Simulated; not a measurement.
**BiAsSe: what a guessed cell relaxes into**

The task: take a trial cell of BiAsSe to zero force and stress.

Computed with an electronic-structure code (DFT PBE, scalar-relativistic, plane waves, PAW, unless a step's input says otherwise).

## 1. The starting structure

The structure is trigonal, space group P3m1 (No. 156). Conventional cell: a = 3.995 Å, b = 3.995 Å, c = 6.643 Å, α = 90.00°, β = 90.00°, γ = 120.00°. Around Bi (site symmetry 3m) lie 3 As at 2.74 Å. As (site symmetry 3m) has 3 Bi at 2.74 Å and 3 Se at 2.88 Å as nearest neighbours. Se (site symmetry 3m) has 3 As at 2.88 Å as nearest neighbours.

Structure file:

```
Bi As Se
1.0
     3.99535    0.00000    0.00000
    -1.99768    3.46008    0.00000
     0.00000    0.00000    6.64271
Bi As Se
1 1 1
Direct
  0.00000 0.00000 0.23411
  0.66667 0.33333 0.01251
  0.33333 0.66667 0.75338
```

Recipe of the guess: species swapped into a database cell of ZrSeS (P3m1, No. 156), with As on the Zr sites and Bi on the S sites. The dimensions are guesses.

## 2. A first look at the guess

Input file input.yaml:

```yaml
crystal:
  lattice:
    - [3.9953544, 0.0, 0.0]
    - [-1.9976772, 3.46007841, 0.0]
    - [0.0, 0.0, 6.64270955]
  atoms:
    - { symbol: Bi, position: [0.0, 0.0, 0.23411202] }
    - { symbol: As, position: [0.66666667, 0.33333333, 0.01250955] }
    - { symbol: Se, position: [0.33333333, 0.66666667, 0.75337845] }
basis:
  ecutwfc: 420
kpoints:
  mp_grid: { grid: [6, 6, 4] }
hamiltonian:
  xc: pbe
scf:
  occupations: { method: gaussian, width: 0.1 }
  lower_state_search: "off"
output:
  forces: true
  stress: true
  eigenvalues: true
```

Run with:

```bash
> dft run input.yaml --threads 1 --pin off --max-ram 2560MiB --backend cpu --events-out ev --progress --plain --runs-dir out
```

The program printed (excerpt; [...] marks lines left out):

```text
[...]
SCF converged after 8 iterations
Free energy (F): -22720.601157 eV
[...]
E sigma→0 (E₀):  -22720.590274 eV
Entropy (-TS):   -0.021766 eV (-7.255 meV/atom)
Fermi energy:    7.455584 eV
[...]
--- Forces (eV/Å), atoms counted from 1 ---
  atom   1  Bi     0.00000000    -0.00000000     1.76625343
  atom   2  As    -0.00000000     0.00000000    -1.37379658
  atom   3  Se    -0.00000000    -0.00000000    -0.39233899
[...]
--- Stress (GPa, compression-positive) ---
       -0.265312       0.000000       0.000000
        0.000000      -0.265312       0.000000
        0.000000      -0.000000       2.373572
  P = ⅓ Tr σ = 0.6143 GPa (6.143 kbar)
--- Band table (eV; the first three rows and the last of 24) ---
[...]
```

Run time: 5.6 s. Hardware: 1 thread of Intel Xeon at 2.70GHz, shared host; peak memory 0.38 GiB.

The probe gives pressure 0.6 GPa, largest force 1.77 eV/Å, gap on this mesh none (metal). A cheap, loose relaxation comes first.

## 3. A loose first relaxation

Changes to input.yaml since step 2:

```diff
@@ -22 +22,6 @@
   eigenvalues: true
+relax:
+  adjacent_minimum: "off"
+  f_tol: 0.04
+  max_steps: 70
+  cell: { stress_tol: 0.4 }
```

Run with:

```bash
> dft run input.yaml --threads 1 --pin off --max-ram 2560MiB --backend cpu --events-out ev --progress --plain --runs-dir out
```

The program printed:

```text
Warning: RAYON_NUM_THREADS=1 ignored (pool sized by the plan → 1); use --threads N
Engine: dft, x86_64-unknown-linux-gnu
Pseudopotentials: kind: paw
Pseudopotential: Bi, paw, valence charge 15, recommended cutoff 420 eV (normal), Bi.paw
Pseudopotential: As, paw, valence charge 15, recommended cutoff 420 eV (normal), As.paw
Pseudopotential: Se, paw, valence charge 16, recommended cutoff 420 eV (normal), Se.paw
Functional definition: PBE
  parameter kappa = 0.804
  parameter beta = 0.06672455060314922
  exchange = pbe_x(kappa = kappa, mu = beta*pi^2/3)
  correlation = pbe_c(beta = beta)
Crystal: 3 atoms, lattice volume = 91.830 Å³
Basis set: ecut = 420 eV, 1775 PW (Γ), exchange–correlation on 54×54×90 points (8 copies of the dense FFT grid, shifted against one another)
Bands: 28, of which v1, the nominal top of the filled ones, is band 23 counted from 1 (22 counted from 0)
Symmetry: 6 space group operations
Space group: P3m1 (ITA 156), of the structure as read, at distance tolerance 4.5e-5 Å
k-points: 24 of 144 (time reversal used)
Non-local potential: Bi, projectors of the file, l = 0: 2, l = 1: 2, l = 2: 2, l = 3: 2
Non-local potential: As, projectors of the file, l = 0: 2, l = 1: 2, l = 2: 3, l = 3: 1
Non-local potential: Se, projectors of the file, l = 0: 2, l = 1: 2, l = 2: 3, l = 3: 1
PAW form: soft (Blöchl's): semilocal exchange-correlation on the pseudo side does not see the compensation charge
PAW one-centre angular grid: Bi, 590 points (default); XC on 64 Gauss nodes
PAW one-centre angular grid: As, 590 points (default); XC on 64 Gauss nodes
PAW one-centre angular grid: Se, 590 points (default); XC on 64 Gauss nodes
Initial density: superposition of atomic densities (neutral atoms: chi_scale 0, normalization atom), corrected by the library's trained network
Initial wavefunctions: pseudopotential atomic-orbital guess
Functional: x = pbe(κ = 0.804, μ = 0.2195149727645171), c = pbe(β = 0.06672455060314922)
SCF iter   1: F=—  HF=-22720.605635 eV  |F-HF|=—  |Δ(HF+E_count)|=         —  Δρ=3.30e-3  dr2=2.26e-2  ethr=1.77e-3  ⟨swp⟩=6.2  Hψ=2921  notcnv=0
preconditioner: auto → LDOS  [metal: Δε(μ)=0.004 eV  Ē_g=8.864 eV  σ=0.100 eV  W_gap=0.02  n_scr=22 (ndim 8)  ℏωp=15.5 eV  f_vac=0.076  D(μ)=4.36/eV (n_scr^D=36)  β→1.0]
SCF iter   2: F=—  HF=-22720.602611 eV  |F-HF|=—  |Δ(HF+E_count)|=   3.02e-3  Δρ=2.03e-3  dr2=7.40e-3  ethr=4.91e-5  ⟨swp⟩=2.8  Hψ=1357  notcnv=0  defer=1
SCF iter   3: F=—  HF=-22720.601525 eV  |F-HF|=—  |Δ(HF+E_count)|=   1.09e-3  Δρ=7.67e-4  dr2=2.32e-3  ethr=1.61e-5  ⟨swp⟩=2.7  Hψ=1120  notcnv=0  defer=1
SCF iter   4: F=—  HF=-22720.601317 eV  |F-HF|=—  |Δ(HF+E_count)|=   2.08e-4  Δρ=5.24e-4  dr2=8.13e-4  ethr=5.05e-6  ⟨swp⟩=1.7  Hψ=974  notcnv=0  defer=1
SCF iter   5: F=—  HF=-22720.601170 eV  |F-HF|=—  |Δ(HF+E_count)|=   1.47e-4  Δρ=1.35e-4  dr2=5.52e-5  ethr=1.77e-6  ⟨swp⟩=2.3  Hψ=1197  notcnv=0  defer=1
SCF iter   6: F=—  HF=-22720.601158 eV  |F-HF|=—  |Δ(HF+E_count)|=   1.24e-5  Δρ=5.39e-5  dr2=8.07e-6  ethr=1.20e-7  ⟨swp⟩=2.0  Hψ=1157  notcnv=0  defer=1
SCF iter   7: F=—  HF=-22720.601156 eV  |F-HF|=—  |Δ(HF+E_count)|=   1.35e-6  Δρ=1.80e-5  dr2=4.48e-7  ethr=1.75e-8  ⟨swp⟩=2.0  Hψ=1208  notcnv=0  defer=1
SCF iter   8: F=-22720.601157 eV  HF=-22720.601157 eV  |F-HF|=1.02e-8  |Δ(HF+E_count)|=   1.39e-7  Δρ=5.29e-6  dr2=3.44e-8  ethr=2.17e-10  ⟨swp⟩=7.3  Hψ=2994  notcnv=0
SCF 1 converged in 8 iterations: F = -22720.601157 eV  dr2 = 3.44e-8
relax step   1: F+E_penalty+E_count = -22720.60115656 eV  Δ(F+E_penalty+E_count) = +0.000e0 eV  max|allowed force component| = 1.766e0 eV/Å  Δτ_max = 0.0000 Å  P = +0.614 GPa  Ω = 91.830 Å³  (8 SCF iters, dr2 threshold 1.00e-7 eV, accepted)
Crystal: 3 atoms, lattice volume = 90.733 Å³
Basis set: ecut = 420 eV, 1763 PW (Γ), exchange–correlation on 54×54×90 points (8 copies of the dense FFT grid, shifted against one another)
Initial density: handed on by an earlier stage of this run
Initial wavefunctions: those handed on with the density
iter 1 solved again at ethr=1.42e-4 eV; its pass at ethr=3.10e-3 eV (dr2=6.55e-2 eV) is discarded
SCF iter   1: F=—  HF=-22720.979628 eV  |F-HF|=—  |Δ(HF+E_count)|=         —  Δρ=7.65e-3  dr2=6.48e-2  ethr=1.42e-4  ⟨swp⟩=1.0  Hψ=3456  notcnv=0
preconditioner: auto → LDOS  [metal: Δε(μ)=0.039 eV  Ē_g=8.622 eV  σ=0.100 eV  W_gap=0.22  n_scr=22 (ndim 8)  ℏωp=15.6 eV  f_vac=0.031  D(μ)=4.31/eV (n_scr^D=36)  β→1.0]
SCF iter   2: F=—  HF=-22720.978376 eV  |F-HF|=—  |Δ(HF+E_count)|=   1.25e-3  Δρ=4.02e-3  dr2=3.41e-2  ethr=1.41e-4  ⟨swp⟩=2.0  Hψ=1248  notcnv=0
SCF iter   3: F=—  HF=-22720.971922 eV  |F-HF|=—  |Δ(HF+E_count)|=   6.45e-3  Δρ=1.76e-3  dr2=8.27e-3  ethr=7.42e-5  ⟨swp⟩=2.0  Hψ=1087  notcnv=0
SCF iter   4: F=—  HF=-22720.970958 eV  |F-HF|=—  |Δ(HF+E_count)|=   9.64e-4  Δρ=8.18e-4  dr2=1.70e-3  ethr=1.80e-5  ⟨swp⟩=2.1  Hψ=798  notcnv=0
SCF iter   5: F=—  HF=-22720.970729 eV  |F-HF|=—  |Δ(HF+E_count)|=   2.28e-4  Δρ=3.44e-4  dr2=3.51e-4  ethr=3.69e-6  ⟨swp⟩=2.8  Hψ=1110  notcnv=0
SCF iter   6: F=—  HF=-22720.970670 eV  |F-HF|=—  |Δ(HF+E_count)|=   5.90e-5  Δρ=1.17e-4  dr2=3.80e-5  ethr=7.63e-7  ⟨swp⟩=2.7  Hψ=972  notcnv=0
SCF iter   7: F=—  HF=-22720.970675 eV  |F-HF|=—  |Δ(HF+E_count)|=   4.38e-6  Δρ=2.62e-5  dr2=1.38e-6  ethr=8.26e-8  ⟨swp⟩=2.2  Hψ=994  notcnv=0
SCF iter   8: F=-22720.970674 eV  HF=-22720.970674 eV  |F-HF|=2.00e-8  |Δ(HF+E_count)|=   1.66e-7  Δρ=9.02e-6  dr2=5.01e-8  ethr=6.52e-10  ⟨swp⟩=7.0  Hψ=3239  notcnv=0
SCF 2 converged in 8 iterations: F = -22720.970674 eV  dr2 = 5.01e-8
relax step   2: F+E_penalty+E_count = -22720.97067443 eV  Δ(F+E_penalty+E_count) = -3.695e-1 eV  max|allowed force component| = 6.599e-1 eV/Å  Δτ_max = 0.1949 Å  P = -3.330 GPa  Ω = 90.733 Å³  energy of the carried Pulay correction = +1.395e-4 eV  (8 SCF iters, dr2 threshold 3.00e-7 eV, accepted)
Crystal: 3 atoms, lattice volume = 81.355 Å³
Basis set: ecut = 420 eV, 1581 PW (Γ), exchange–correlation on 54×54×90 points (8 copies of the dense FFT grid, shifted against one another)
iter 1 solved again at ethr=4.50e-4 eV; its pass at ethr=3.10e-3 eV (dr2=2.07e-1 eV) is discarded
SCF iter   1: F=—  HF=-22721.379848 eV  |F-HF|=—  |Δ(HF+E_count)|=         —  Δρ=8.48e-3  dr2=2.06e-1  ethr=4.50e-4  ⟨swp⟩=1.0  Hψ=3619  notcnv=0
preconditioner: auto → Kerker (q_TF=auto, 2.481 Å⁻¹)  [metal: Δε(μ)=0.041 eV  Ē_g=8.952 eV  σ=0.100 eV  W_gap=0.22  n_scr=22 (ndim 8)  ℏωp=16.5 eV  f_vac=0.007  D(μ)=3.03/eV (n_scr^D=22)]
SCF iter   2: F=—  HF=-22721.361294 eV  |F-HF|=—  |Δ(HF+E_count)|=   1.86e-2  Δρ=4.99e-3  dr2=7.76e-2  ethr=4.48e-4  ⟨swp⟩=1.5  Hψ=684  notcnv=0
SCF iter   3: F=—  HF=-22721.351844 eV  |F-HF|=—  |Δ(HF+E_count)|=   9.45e-3  Δρ=1.41e-3  dr2=7.72e-3  ethr=1.69e-4  ⟨swp⟩=2.2  Hψ=1179  notcnv=0
SCF iter   4: F=—  HF=-22721.350233 eV  |F-HF|=—  |Δ(HF+E_count)|=   1.61e-3  Δρ=9.18e-4  dr2=1.22e-3  ethr=1.68e-5  ⟨swp⟩=2.0  Hψ=1136  notcnv=0
SCF iter   5: F=—  HF=-22721.350222 eV  |F-HF|=—  |Δ(HF+E_count)|=   1.02e-5  Δρ=2.91e-4  dr2=1.48e-4  ethr=2.66e-6  ⟨swp⟩=2.0  Hψ=778  notcnv=0
SCF iter   6: F=—  HF=-22721.350236 eV  |F-HF|=—  |Δ(HF+E_count)|=   1.35e-5  Δρ=9.75e-5  dr2=1.55e-5  ethr=3.23e-7  ⟨swp⟩=2.0  Hψ=1102  notcnv=0
SCF iter   7: F=—  HF=-22721.350225 eV  |F-HF|=—  |Δ(HF+E_count)|=   1.10e-5  Δρ=5.49e-5  dr2=3.50e-6  ethr=3.37e-8  ⟨swp⟩=2.0  Hψ=1103  notcnv=0
SCF iter   8: F=—  HF=-22721.350226 eV  |F-HF|=—  |Δ(HF+E_count)|=   1.14e-6  Δρ=1.86e-5  dr2=4.52e-7  ethr=7.62e-9  ⟨swp⟩=2.0  Hψ=1102  notcnv=0
SCF iter   9: F=-22721.350226 eV  HF=-22721.350226 eV  |F-HF|=2.22e-10  |Δ(HF+E_count)|=   1.98e-7  Δρ=4.69e-6  dr2=3.22e-8  ethr=6.52e-10  ⟨swp⟩=6.2  Hψ=2983  notcnv=0
SCF 3 converged in 9 iterations: F = -22721.350226 eV  dr2 = 3.22e-8
relax step   3: F+E_penalty+E_count = -22721.35022628 eV  Δ(F+E_penalty+E_count) = -3.796e-1 eV  max|allowed force component| = 3.552e-1 eV/Å  Δτ_max = 0.1930 Å  P = -1.123 GPa  Ω = 81.355 Å³  energy of the carried Pulay correction = +1.404e-3 eV  (9 SCF iters, dr2 threshold 3.00e-7 eV, accepted)
[... 13 lines left out ...]
relax step   4: F+E_penalty+E_count = -22721.43021294 eV  Δ(F+E_penalty+E_count) = -7.999e-2 eV  max|allowed force component| = 3.787e-1 eV/Å  Δτ_max = 0.1506 Å  P = +2.150 GPa  Ω = 75.393 Å³  energy of the carried Pulay correction = +2.283e-3 eV  (8 SCF iters, dr2 threshold 3.00e-7 eV, accepted)
[... 13 lines left out ...]
relax step   5: F+E_penalty+E_count = -22721.44059704 eV  Δ(F+E_penalty+E_count) = -1.038e-2 eV  max|allowed force component| = 4.910e-1 eV/Å  Δτ_max = 0.0631 Å  P = -1.496 GPa  Ω = 79.943 Å³  energy of the carried Pulay correction = +1.607e-3 eV  (8 SCF iters, dr2 threshold 3.00e-7 eV, accepted)
[... 12 lines left out ...]
relax step   6: F+E_penalty+E_count = -22721.46060701 eV  Δ(F+E_penalty+E_count) = -2.001e-2 eV  max|allowed force component| = 7.705e-2 eV/Å  Δτ_max = 0.0436 Å  P = -0.519 GPa  Ω = 79.924 Å³  energy of the carried Pulay correction = +1.610e-3 eV  (7 SCF iters, dr2 threshold 3.00e-7 eV, accepted)
[... 11 lines left out ...]
relax step   7: F+E_penalty+E_count = -22721.46418975 eV  Δ(F+E_penalty+E_count) = -3.583e-3 eV  max|allowed force component| = 2.585e-2 eV/Å  Δτ_max = 0.0122 Å  P = +0.047 GPa  Ω = 79.134 Å³  energy of the carried Pulay correction = +1.724e-3 eV  (6 SCF iters, dr2 threshold 3.00e-7 eV, accepted)
Basis set: ecut = 420 eV, 1523 PW (Γ), exchange–correlation on 50×50×96 points (8 copies of the dense FFT grid, shifted against one another)
Initial wavefunctions: pseudopotential atomic-orbital guess (no wavefunctions were taken with the density)
iter 1 solved again at ethr=1.06e-7 eV; its pass at ethr=3.10e-3 eV (dr2=4.88e-5 eV) is discarded
SCF iter   1: F=—  HF=-22721.462186 eV  |F-HF|=—  |Δ(HF+E_count)|=         —  Δρ=3.09e-4  dr2=3.99e-6  ethr=1.06e-7  ⟨swp⟩=3.3  Hψ=4690  notcnv=0
preconditioner: auto → Kerker (q_TF=auto, 2.492 Å⁻¹)  [metal: Δε(μ)=0.026 eV  Ē_g=9.113 eV  σ=0.100 eV  W_gap=0.15  n_scr=22 (ndim 8)  ℏωp=16.7 eV  f_vac=0.007  D(μ)=2.26/eV (n_scr^D=22)]
SCF iter   2: F=—  HF=-22721.462730 eV  |F-HF|=—  |Δ(HF+E_count)|=   5.45e-4  Δρ=1.59e-4  dr2=1.22e-6  ethr=8.68e-9  ⟨swp⟩=2.0  Hψ=1215  notcnv=0
SCF iter   3: F=—  HF=-22721.462898 eV  |F-HF|=—  |Δ(HF+E_count)|=   1.67e-4  Δρ=2.80e-5  dr2=9.53e-8  ethr=2.65e-9  ⟨swp⟩=2.0  Hψ=896  notcnv=0
SCF iter   4: F=—  HF=-22721.462902 eV  |F-HF|=—  |Δ(HF+E_count)|=   4.50e-6  Δρ=4.51e-6  dr2=2.23e-8  ethr=2.07e-10  ⟨swp⟩=2.0  Hψ=1220  notcnv=0
SCF iter   5: F=—  HF=-22721.462902 eV  |F-HF|=—  |Δ(HF+E_count)|=   5.02e-8  Δρ=1.53e-6  dr2=7.14e-9  ethr=4.85e-11  ⟨swp⟩=2.5  Hψ=954  notcnv=0
SCF iter   6: F=-22721.462902 eV  HF=-22721.462902 eV  |F-HF|=9.79e-10  |Δ(HF+E_count)|=   3.66e-9  Δρ=7.26e-7  dr2=9.31e-10  ethr=4.17e-12  ⟨swp⟩=2.8  Hψ=2648  notcnv=0
SCF 8 converged in 6 iterations: F = -22721.462902 eV  dr2 = 9.31e-10
relax step   8: F+E_penalty+E_count = -22721.46290216 eV  Δ(F+E_penalty+E_count) = +1.288e-3 eV  max|allowed force component| = 2.574e-2 eV/Å  Δτ_max = 0.0000 Å  P = +0.039 GPa  Ω = 79.134 Å³  stress off target by 1.15e-1 GPa  SCF on the basis re-selected at this cell (its energy is not comparable with the rows above)  (6 SCF iters)
basis re-selected at this cell: Δ(F+E_penalty+E_count) = +1.288e-3 eV, ΔP = -0.008 GPa vs the last step (what re-selecting the basis moved, of the pressure what is left beyond the Pulay correction that the steps carried, after the strain that the cell walked since its last selection, with what the two solves' SCF thresholds leave and, on support functions, any second-order correction that the steps lacked; it is no measure of the basis error at this ecutwfc). The dense FFT grid was sized anew with the basis: this SCF ran on 25×25×48 points, the steps before it on 27×27×45, so part of this shift can come from that change (see relax.cell in the input reference). This SCF's stress stands 1.15e-1 GPa from its target on what of the cell is left free (relax.cell.stress_tol is 4.00e-1 GPa) and its largest allowed force component is 2.57e-2 eV/Å (relax.f_tol is 4.00e-2 eV/Å): within both
SCF converged after 6 iterations
Free energy (F): -22721.462902 eV
Harris-Foulkes:  -22721.462902 eV  (|F-HF|=9.79e-10)
Internal energy: -22721.451588 eV  (E = F + TS)
E sigma→0 (E₀):  -22721.457245 eV
Entropy (-TS):   -0.011314 eV (-3.771 meV/atom)
Fermi energy:    9.964322 eV
--- Per-component energies (eV) ---
  E_band       = -712.488202
  E_kinetic    = 520.431661
  E_local      = -5876.018204  (includes V_loc(G=0)·N_el)
  E_nonlocal   = -705.862339
  E_hartree    = 2751.837770
  E_xc         = -333.891731
  E_vxc        = -320.446485  (∫ρ·V_xc dr)
  E_paw        = -14408.860778  (= ΣΔE_a)
  E_vpaw       = 165.733871  (= ΣTr[D̂ρ^β])
  E_aug_tail   = -0.001023  (compensation charges beyond the density's cutoff)
  E_ewald      = -4669.086943
  E_smearing   = -0.011314  (= −TS)
  E_closure    = 0.000000  (closes the sum)
  Σ components = -22721.462902   (vs F -22721.462902, Δ=0.00e0)
--- Forces (eV/Å), atoms counted from 1 ---
  atom   1  Bi    -0.00000000    -0.00000000    -0.01601464
  atom   2  As     0.00000000     0.00000000     0.02573200
  atom   3  Se    -0.00000000    -0.00000000    -0.00972648
  max |Σ_I F_I| component: 9.12e-6 eV/Å
--- Stress (GPa, compression-positive) ---
        0.000997      -0.000000       0.000000
       -0.000000       0.000997      -0.000000
        0.000000      -0.000000       0.114738
  P = ⅓ Tr σ = 0.0389 GPa (0.389 kbar)
--- Band table (eV; the first three rows and the last of 24) ---
  k-point 0: bands = ["-38.2657", "-38.2594", "-38.2594", "-38.2399", "-38.2399", "-26.3955", "-26.3907", "-26.3907", "-26.3806", "-26.3806", "-12.8130", "-12.8130", "-12.7649", "-12.7189", "-12.7189", "-5.2134", "-2.0432", "0.1047", "7.8971", "8.4186", "8.4186", "8.4569", "11.2910", "11.2910", "12.9019", "14.1336", "14.1336", "16.1886"]
  k-point 1: bands = ["-38.2657", "-38.2594", "-38.2594", "-38.2399", "-38.2399", "-26.3955", "-26.3907", "-26.3907", "-26.3806", "-26.3806", "-12.8130", "-12.8130", "-12.7648", "-12.7189", "-12.7189", "-5.1783", "-2.3084", "0.5661", "6.5012", "8.4140", "8.4140", "9.7968", "11.3449", "11.3449", "12.7073", "13.9944", "13.9944", "16.4594"]
  k-point 2: bands = ["-38.2657", "-38.2594", "-38.2594", "-38.2400", "-38.2400", "-26.3955", "-26.3907", "-26.3907", "-26.3806", "-26.3806", "-12.8130", "-12.8130", "-12.7647", "-12.7190", "-12.7190", "-5.1409", "-2.5234", "1.0235", "5.7102", "8.4095", "8.4095", "10.5430", "11.4027", "11.4027", "12.4470", "13.8573", "13.8573", "16.6071"]
  k-point 23: bands = ["-38.2651", "-38.2597", "-38.2597", "-38.2393", "-38.2392", "-26.3932", "-26.3925", "-26.3920", "-26.3787", "-26.3782", "-12.7679", "-12.7626", "-12.7508", "-12.7506", "-12.7012", "-3.0378", "-0.9361", "0.2230", "4.5090", "5.2521", "5.2587", "8.6616", "9.2306", "9.6446", "11.3326", "11.5578", "11.8897", "17.5436"]
--- Relaxed structure (7 steps of the walk, 7 accepted, 1 SCFs on fresh bases) ---
  F+E_penalty+E_count = -22721.46290216 eV   max|allowed force component| = 2.574e-2 eV/Å   (the final SCF, on the basis selected at the relaxed cell)
  cell:  # Å, volume = 79.1342 Å³
    - [3.6299074071629818, 2.2740797629842834e-34, -1.4039404675603492e-17]
    - [-1.8149537035814909, 3.1435920279884457, 7.019702337801748e-18]
    - [-2.3342031305545815e-17, -1.1342711940869163e-33, 6.934935280112944]
  atoms:
    - { symbol: Bi, position: [8.074988687235573e-18, -3.525225406328398e-34, 0.29973153211754633] }
    - { symbol: As, position: [0.6666666666666667, 0.33333333333333337, -0.03674880899589791] }
    - { symbol: Se, position: [0.33333333333333337, 0.6666666666666667, 0.7370172968783516] }
```

Wall time 56 s (1 thread of Intel Xeon at 2.70GHz, shared host); peak memory 0.41 GiB.

Relaxation path:

```
step  E - E(step 1) (eV/cell)  largest force component (eV/Å)  pressure (GPa)  volume (Å³)
   1                   0.0000                          1.7662            0.61        91.83
   2                  -0.3695                          0.6599           -3.33        90.73
   3                  -0.7491                          0.3552           -1.12        81.36
   4                  -0.8291                          0.3787            2.15        75.39
   5                  -0.8394                          0.4910           -1.50        79.94
   6                  -0.8594                          0.0771           -0.52        79.92
   7                  -0.8630                          0.0258            0.05        79.13
   8                  -0.8617                          0.0257            0.04        79.13
```

Step 1 is the start. Step 8 repeats the geometry before it on a plane-wave basis chosen anew for that cell, so its energy need not be comparable with the rows above.

|  | before | after | change |
| --- | --- | --- | --- |
| a (Å) | 3.995 | 3.630 | -9.1 % |
| b (Å) | 3.995 | 3.630 | -9.1 % |
| c (Å) | 6.643 | 6.935 | +4.4 % |
| volume (Å³/atom) | 30.61 | 26.38 | -13.8 % |
| shortest distance (Å) | 2.736 | 2.618 | -4.3 % |
| space group (0.01 Å) | P3m1 | P3m1 | same |

Forces and stress were held to the start's 6 operations: a distortion of lower symmetry was not tested.

[end of part 1 of 3]
